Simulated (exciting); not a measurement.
# IrRu (R-3m) in exciting: reference runs

Aim: a first look at IrRu with PBEsol, on the cell as given, then over a range of volumes.

All numbers are computed with exciting sodium; they aren't measurements. Logs are shortened: lines on timing, memory, paths and dates and some standing lists are left out, and cuts for length are marked.

### Step 1. The structure

The structure is trigonal, space group R-3m (No. 166). Conventional cell: a = 2.696 Å, b = 2.696 Å, c = 13.277 Å, α = 90.00°, β = 90.00°, γ = 120.00°. Ir (site symmetry -3m) is surrounded by 6 Ir at 2.70 Å and 6 Ru at 2.71 Å. Ru (site symmetry -3m) is surrounded by 6 Ru at 2.70 Å and 6 Ir at 2.71 Å.

The cell comes from a database or a generator and needn't be the stable form of this composition.

### Step 2. Single point, PBEsol

Input file input.xml:

```xml
<input>
  <title>IrRu</title>
  <structure speciespath="./" tshift="false">
    <crystal scale="1">
      <basevect>2.547620873543 1.470869597109 8.363517059149</basevect>
      <basevect>-2.547620873543 1.470869597109 8.363517059149</basevect>
      <basevect>0.000000000000 -2.941739194217 8.363517059149</basevect>
    </crystal>
    <species speciesfile="Ir.xml" rmt="2.3">
      <atom coord="0.000000000000 0.000000000000 0.000000000000"/>
    </species>
    <species speciesfile="Ru.xml" rmt="2.3">
      <atom coord="0.500000000000 0.500000000000 0.500000000000"/>
    </species>
  </structure>
  <groundstate do="fromscratch" ngridk="11 11 11" rgkmax="9" gmaxvr="14" lmaxapw="10" lmaxmat="10" lmaxvr="8" xctype="GGA_PBE_SOL" stype="Fermi Dirac" swidth="0.00183747" nempty="18" ValenceRelativity="iora*" epsengy="1e-05" epspot="1e-05" maxscl="60" tforce="true" outputlevel="normal"/>
</input>
```

Potentials or basis: all-electron LAPW+lo, shipped species files, valence relativity iora*.

Started as:

```console
OMP_NUM_THREADS=1 exciting_smp
```

INFO.OUT:

```text
================================================================================
EXCITING SODIUM started
[... 10 lines left out ...]

 Lattice vectors (cartesian) :
      2.5476208735      1.4708695971      8.3635170591
     -2.5476208735      1.4708695971      8.3635170591
      0.0000000000     -2.9417391942      8.3635170591

 Reciprocal lattice vectors (cartesian) :
      1.2331476344      0.7119581187      0.2504203779
     -1.2331476344      0.7119581187      0.2504203779
     -0.0000000000     -1.4239162374      0.2504203779

 Unit cell volume                           :     188.0395344127
 Brillouin zone volume                      :       1.3191386280

 Species :    1 (Ir)
     parameters loaded from                 :    Ir.xml
     name                                   :    iridium
     nuclear charge                         :     -77.00000000
     electronic charge                      :      77.00000000
     atomic mass                            :  350390.15590000
     muffin-tin radius                      :       2.30000000
     # of radial points in muffin-tin       :     450

     atomic positions (lattice) :
       1 :   0.00000000  0.00000000  0.00000000

 Species :    2 (Ru)
     parameters loaded from                 :    Ru.xml
     name                                   :    ruthenium
     nuclear charge                         :     -44.00000000
     electronic charge                      :      44.00000000
     atomic mass                            :  184239.33920000
     muffin-tin radius                      :       2.30000000
     # of radial points in muffin-tin       :     400

     atomic positions (lattice) :
       1 :   0.50000000  0.50000000  0.50000000

 Total number of atoms per unit cell        :       2

 Spin treatment                             :    spin-unpolarised

 Number of Bravais lattice symmetries       :      12
 Number of crystal symmetries               :      12

 k-point grid                               :      11   11   11
 Total number of k-points                   :     146
 k-point set is reduced with crystal symmetries

 R^MT_min * |G+k|_max (rgkmax)              :       9.00000000
 Species with R^MT_min                      :       1 (Ir)
 Maximum |G+k| for APW functions            :       3.91304348
 Maximum |G| for potential and density      :      14.00000000

 G-vector grid sizes                        :      40    40    40
 Total number of G-vectors                  :    8683

 Maximum angular momentum used for
     APW functions                          :      10
     computing H and O matrix elements      :      10
     potential and density                  :       8
     inner part of muffin-tin               :       2

 Total nuclear charge                       :    -121.00000000
 Total electronic charge                    :     121.00000000
 Total core charge                          :      76.00000000
 Total valence charge                       :      45.00000000

 Number of empty states                     :      18
 Total number of valence states             :      41

 Maximum Hamiltonian size                   :     242
 Maximum number of plane-waves              :     203
 Total number of local-orbitals             :      39

 Exchange-correlation type                  :      22
[... 23 lines left out ...]
+ SCF iteration number :    1                                                  +
++++++++++++++++++++++++++++++++++++++++++++++++++++++++++++++++++++++++++++++++
 Total energy                               :    -22367.38770382
 _______________________________________________________________
 Fermi energy                               :         0.58347166
 Kinetic energy                             :     25064.85868532
 Coulomb energy                             :    -46957.11190581
 Exchange energy                            :      -467.18495417
 Correlation energy                         :        -7.94952916

 DOS at Fermi energy (states/Ha/cell)       :        27.17593502

 Electron charges :
     core                                   :        76.00000000
     core leakage                           :         0.00315505
     valence                                :        45.00000000
     interstitial                           :         4.58295532
     charge in muffin-tin spheres :
                  atom     1    Ir          :        75.12940550
                  atom     2    Ru          :        41.28763918
     total charge in muffin-tins            :       116.41704468
     total charge                           :       121.00000000

++++++++++++++++++++++++++++++++++++++++++++++++++++++++++++++++++++++++++++++++
+ SCF iteration number :    2                                                  +
++++++++++++++++++++++++++++++++++++++++++++++++++++++++++++++++++++++++++++++++
 Total energy                               :    -22353.88716489
 _______________________________________________________________
 Fermi energy                               :         0.55415897
 Kinetic energy                             :     25082.09414496
 Coulomb energy                             :    -46960.53731760
 Exchange energy                            :      -467.49661148
 Correlation energy                         :        -7.94738077

 DOS at Fermi energy (states/Ha/cell)       :        30.53621829

 Electron charges :
     core                                   :        76.00000000
     core leakage                           :         0.00316093
     valence                                :        45.00000000
     interstitial                           :         4.37737386
     charge in muffin-tin spheres :
                  atom     1    Ir          :        73.67998171
                  atom     2    Ru          :        42.94264443
     total charge in muffin-tins            :       116.62262614
     total charge                           :       121.00000000
[... 412 lines left out ...]
++++++++++++++++++++++++++++++++++++++++++++++++++++++++++++++++++++++++++++++++
+ SCF iteration number :   17                                                  +
++++++++++++++++++++++++++++++++++++++++++++++++++++++++++++++++++++++++++++++++
 Total energy                               :    -22382.67357401
 _______________________________________________________________
 Fermi energy                               :         0.53487469
 Kinetic energy                             :     25058.38821026
 Coulomb energy                             :    -46965.42848614
 Exchange energy                            :      -467.68417425
 Correlation energy                         :        -7.94912388

 DOS at Fermi energy (states/Ha/cell)       :        45.65885530

 Electron charges :
     core                                   :        76.00000000
     core leakage                           :         0.00298399
     valence                                :        45.00000000
     interstitial                           :         4.26572498
     charge in muffin-tin spheres :
                  atom     1    Ir          :        74.70182957
                  atom     2    Ru          :        42.03244545
     total charge in muffin-tins            :       116.73427502
     total charge                           :       121.00000000

 RMS change in effective potential (target) :  0.312477E-08  ( 0.100000E-04)
 Absolute change in total energy   (target) :  0.585038E-06  ( 0.100000E-04)
 Charge distance                   (target) :  0.374520E-09  ( 0.100000E-04)
 Abs. change in max-nonIBS-force   (target) :   0.00000      ( 0.500000E-04)

++++++++++++++++++++++++++++++++++++++++++++++++++++++++++++++++++++++++++++++++
| Convergency criteria checked for the last 2 iterations                       +
| Convergence targets achieved. Performing final SCF iteration                 +
++++++++++++++++++++++++++++++++++++++++++++++++++++++++++++++++++++++++++++++++
 Total energy                               :    -22382.67357300
 _______________________________________________________________
 Fermi energy                               :         0.53487469
 Kinetic energy                             :     25058.38821094
 Coulomb energy                             :    -46965.42848583
 Exchange energy                            :      -467.68417423
 Correlation energy                         :        -7.94912388

 DOS at Fermi energy (states/Ha/cell)       :        45.65885347

 Electron charges :
     core                                   :        76.00000000
     core leakage                           :         0.00298399
     valence                                :        45.00000000
     interstitial                           :         4.26572499
     charge in muffin-tin spheres :
                  atom     1    Ir          :        74.70182954
                  atom     2    Ru          :        42.03244547
     total charge in muffin-tins            :       116.73427501
     total charge                           :       121.00000000

++++++++++++++++++++++++++++++++++++++++++++++++++++++++++++++++++++++++++++++++
+ Self-consistent loop stopped                                                 +
++++++++++++++++++++++++++++++++++++++++++++++++++++++++++++++++++++++++++++++++
 STATE.OUT is written

--------------------------------------------------------------------------------
- Writing atomic positions and forces                                          -
--------------------------------------------------------------------------------

 Atomic positions (lattice) :
 atom     1  Ir  :     0.00000000    0.00000000    0.00000000
 atom     2  Ru  :     0.50000000    0.50000000    0.50000000

 Total atomic forces including IBS (cartesian) :
 atom     1  Ir  :     0.00000000   -0.00000000   -0.00000000
 atom     2  Ru  :    -0.00000000    0.00000000    0.00000000

 Atomic force components including IBS (cartesian) :
 atom     1  Ir  :    -0.00000000    0.00000000    0.00000000   HF force
                 :     0.00000000   -0.00000000   -0.00000000   core correction
                 :     0.00000000   -0.00000000    0.00000000   IBS correction
 atom     2  Ru  :     0.00000000   -0.00000000   -0.00000000   HF force
                 :    -0.00000000    0.00000000    0.00000000   core correction
                 :    -0.00000000    0.00000000   -0.00000000   IBS correction

********************************************************************************
[... 7 lines left out ...]
| EXCITING SODIUM stopped                                                      =
================================================================================
```

Wall time 4.4 min (1 thread of Intel Xeon Platinum 8259CL at 2.50GHz (Skylake/Cascade Lake), shared host); peak memory 0.14 GiB.

What came out:

```yaml
Free_energy: -609063.5899 eV
Band_gap_on_the_k_mesh: none (metal or under the smearing width)
All_electrons_inside_the_program's_atomic_spheres: Ir 74.70; Ru 42.03 (radii Ir 2.3, Ru 2.3 bohr)
```

Caveat: the log's total energy holds no entropy term; the free energy is that total less TS from the occupations. The run has no spin-orbit coupling, so splittings on Ir are missing.

(Part 1 of 2 ends here.)
